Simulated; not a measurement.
# IrS2: one candidate structure

Where does IrS2 go from the start given, structure listed in a database for this formula (Pnma, No. 62)?

Method: DFT PBE, scalar-relativistic, plane waves, PAW.

## Step 1: The starting structure

It takes space group Pnma (No. 62, orthorhombic). The conventional cell has a = 19.963 Å, b = 3.586 Å, c = 5.663 Å, α = 90.00°, β = 90.00°, γ = 90.00°. Ir (site symmetry m) is surrounded by 6 S at 2.30 to 2.40 Å. Ir (site symmetry m) is surrounded by 6 S at 2.33 to 2.41 Å. S (site symmetry m) is surrounded by 3 Ir at 2.40 to 2.41 Å. S (site symmetry m) has 3 Ir at 2.30 to 2.34 Å and 1 S at 2.34 Å as nearest neighbours. S (site symmetry m) is surrounded by 3 Ir at 2.33 to 2.40 Å and 1 S at 2.34 Å. Around S (site symmetry m) lie 3 Ir at 2.34 to 2.38 Å.

Coordinates:

```
Ir S
1.0
    19.96275    0.00000    0.00000
     0.00000    3.58569    0.00000
     0.00000    0.00000    5.66253
Ir S
8 16
Direct
  0.80392 0.25000 0.94105
  0.19608 0.75000 0.05895
  0.69608 0.75000 0.44105
  0.30392 0.25000 0.55895
  0.57731 0.25000 0.92657
  0.42269 0.75000 0.07343
  0.92269 0.75000 0.42657
  0.07731 0.25000 0.57343
  0.49137 0.25000 0.22293
  0.50863 0.75000 0.77707
  0.00863 0.75000 0.72293
  0.99137 0.25000 0.27707
  0.26353 0.25000 0.17864
  0.73647 0.75000 0.82136
  0.23647 0.75000 0.67864
  0.76353 0.25000 0.32136
  0.35885 0.25000 0.93695
  0.64115 0.75000 0.06305
  0.14115 0.75000 0.43695
  0.85885 0.25000 0.56305
  0.62343 0.25000 0.54605
  0.37657 0.75000 0.45395
  0.87657 0.75000 0.04605
  0.12343 0.25000 0.95395
```

## Step 2: A first look at the start

File input.yaml:

```yaml
crystal:
  lattice:
    - [19.96275345, 0.0, 0.0]
    - [0.0, 3.58569476, 0.0]
    - [0.0, 0.0, 5.66252955]
  atoms:
    - { symbol: Ir, position: [0.80391746, 0.25, 0.94104573], spin: 1.0 }
    - { symbol: Ir, position: [0.19608254, 0.75, 0.05895427], spin: 1.0 }
    - { symbol: Ir, position: [0.69608254, 0.75, 0.44104573], spin: 1.0 }
    - { symbol: Ir, position: [0.30391746, 0.25, 0.55895427], spin: 1.0 }
    - { symbol: Ir, position: [0.57730613, 0.25, 0.92657031], spin: 1.0 }
    - { symbol: Ir, position: [0.42269387, 0.75, 0.07342969], spin: 1.0 }
    - { symbol: Ir, position: [0.92269387, 0.75, 0.42657031], spin: 1.0 }
    - { symbol: Ir, position: [0.07730613, 0.25, 0.57342969], spin: 1.0 }
    - { symbol: S, position: [0.49136998, 0.25, 0.22292644] }
    - { symbol: S, position: [0.50863002, 0.75, 0.77707356] }
    - { symbol: S, position: [0.00863002, 0.75, 0.72292644] }
    - { symbol: S, position: [0.99136998, 0.25, 0.27707356] }
    - { symbol: S, position: [0.2635329, 0.25, 0.17863762] }
    - { symbol: S, position: [0.7364671, 0.75, 0.82136238] }
    - { symbol: S, position: [0.2364671, 0.75, 0.67863762] }
    - { symbol: S, position: [0.7635329, 0.25, 0.32136238] }
    - { symbol: S, position: [0.35884653, 0.25, 0.93695433] }
    - { symbol: S, position: [0.64115347, 0.75, 0.06304567] }
    - { symbol: S, position: [0.14115347, 0.75, 0.43695433] }
    - { symbol: S, position: [0.85884653, 0.25, 0.56304567] }
    - { symbol: S, position: [0.62342836, 0.25, 0.54604613] }
    - { symbol: S, position: [0.37657164, 0.75, 0.45395387] }
    - { symbol: S, position: [0.87657164, 0.75, 0.04604613] }
    - { symbol: S, position: [0.12342836, 0.25, 0.95395387] }
basis:
  ecutwfc: 420
kpoints:
  mp_grid: { grid: [1, 6, 4] }
hamiltonian:
  xc: pbe
scf:
  occupations: { method: gaussian, width: 0.1 }
  lower_state_search: "off"
output:
  forces: true
  stress: true
  eigenvalues: true
  populations: true
magnetization:
  spin_polarized: true
```

Run with:

```bash
$ dft run input.yaml --threads 4 --pin off --max-ram 10240MiB --backend cpu --events-out ev --progress --plain --runs-dir out
```

The program printed (excerpt; [...] marks lines left out):

```text
Warning: RAYON_NUM_THREADS=4 ignored (pool sized by the plan → 4); use --threads N
[...]
Pseudopotentials: kind: paw
Pseudopotential: Ir, paw, valence charge 17, recommended cutoff 420 eV (normal), Ir.paw
Pseudopotential: S, paw, valence charge 6, recommended cutoff 420 eV (normal), S.paw
Functional definition: PBE
[...]
Crystal: 24 atoms, lattice volume = 405.326 Å³
Basis set: ecut = 420 eV, 7879 PW (Γ), exchange–correlation on 270×48×80 points (8 copies of the dense FFT grid, shifted against one another)
Bands: 144, of which v1, the nominal top of the filled ones, is band 116 counted from 1 (115 counted from 0)
Symmetry: 8 space group operations
Space group: Pnma (ITA 62), of the structure as read, at distance tolerance 7.4e-5 Å
Magnetic group: BNS 62.441 (UNI 539), of the structure as read, at distance tolerance 7.4e-5 Å
k-points: 12 of 24
[...]
Starting moments: Σ|m| = 8 μB on 8 of 24 sites
[...]
SCF iter   1: F=—  HF=-109926.082896 eV  |F-HF|=—  |Δ(HF+E_count)|=         —  Δρ=4.19e-2 (↑4.08e-2 ↓4.19e-2)  dr2=1.12e1  dr2_m=3.20e0  M=0.000 μB ∫|m|=1.677 μB  β_m=0.30  ethr=3.10e-3  ⟨swp⟩=5.2  Hψ=12402  notcnv=0  defer=44
[...]
spin=Collinear: Resta preconditioning applied to the charge; magnetization (m = ρ↑ − ρ↓) channel mixes plain (no charge-response kernel on spin).
[...]
spin-set hold released at iteration 7 (site moments contracting): the magnetisation degrees of freedom join the quasi-Newton model from the next iteration; the mixer history was flushed
[...]
WARN: the starting moments were not kept: the SCF closed with an absolute magnetisation of 4.4e-5 μB, where they sum to 8 μB in size (8 sites). That is at most 0.1 of that sum. Measured as dr2_m measures the in/out step, that magnetisation stands 4.2e-11 eV from none, at or under the [...]
E sigma→0 (E₀):  -109925.247644 eV
Entropy (-TS):   -0.000006 eV (-0.000 meV/atom)
Fermi energy:    12.812151 eV
[...]
--- Forces (eV/Å), atoms counted from 1 ---
  atom   1  Ir    -0.03412758     0.00000000    -0.01686260
  atom   2  Ir     0.03412758     0.00000000     0.01686260
  atom   3  Ir     0.03412758     0.00000000    -0.01686260
  atom   4  Ir    -0.03412758     0.00000000     0.01686260
  atom   5  Ir     0.08295001     0.00000000     0.02347048
  atom   6  Ir    -0.08295001     0.00000000    -0.02347048
  atom   7  Ir    -0.08295001     0.00000000     0.02347048
  atom   8  Ir     0.08295001     0.00000000    -0.02347048
[...]
--- Stress (GPa, compression-positive) ---
        1.615203       0.000000       0.000000
        0.000000       2.190279       0.000000
        0.000000       0.000000       1.490960
  P = ⅓ Tr σ = 1.7655 GPa (17.655 kbar)
--- Band table (eV; the first three rows and the last of 24) ---
[...]
--- Löwdin populations: 24 sites ---
  site symbol       q [e]    m [muB]
     0     Ir     16.5150     0.0000
     1     Ir     16.5150     0.0000
     2     Ir     16.5150     0.0000
     3     Ir     16.5150     0.0000
     4     Ir     16.4781    -0.0000
     5     Ir     16.4781    -0.0000
     6     Ir     16.4781    -0.0000
     7     Ir     16.4781    -0.0000
     8      S      6.2073     0.0000
     9      S      6.2073     0.0000
    10      S      6.2073     0.0000
    11      S      6.2073     0.0000
    12      S      5.9883    -0.0000
    13      S      5.9883    -0.0000
    14      S      5.9883    -0.0000
    15      S      5.9883    -0.0000
    16      S      5.9976    -0.0000
    17      S      5.9976    -0.0000
    18      S      5.9976    -0.0000
    19      S      5.9976    -0.0000
    20      S      6.2410     0.0000
    21      S      6.2410     0.0000
    22      S      6.2410     0.0000
    23      S      6.2410     0.0000
  spilling = 0.009875 (of n_electrons = 232.000000)
```

It took 58 s on 4 threads of Arm Neoverse V2, shared host; peak memory 2 GiB.

By site:

```
atom  Löwdin electrons
 Ir1             16.52
 Ir2             16.52
 Ir3             16.52
 Ir4             16.52
 Ir5             16.48
 Ir6             16.48
 Ir7             16.48
 Ir8             16.48
  S9              6.21
 S10              6.21
 S11              6.21
 S12              6.21
 S13              5.99
 S14              5.99
 S15              5.99
 S16              5.99
 S17              6.00
 S18              6.00
 S19              6.00
 S20              6.00
 S21              6.24
 S22              6.24
 S23              6.24
 S24              6.24
```

The Löwdin counts miss 2.29 of the 232 electrons, which the atomic orbitals do not span, so they are no charges.

The probe gives pressure 1.8 GPa, largest force 0.11 eV/Å, gap on this mesh 0.56 eV. By this gap the next run takes a mesh of 2×10×6 and a smearing of 0.02 eV.

(Part 1 of 2 ends here.)
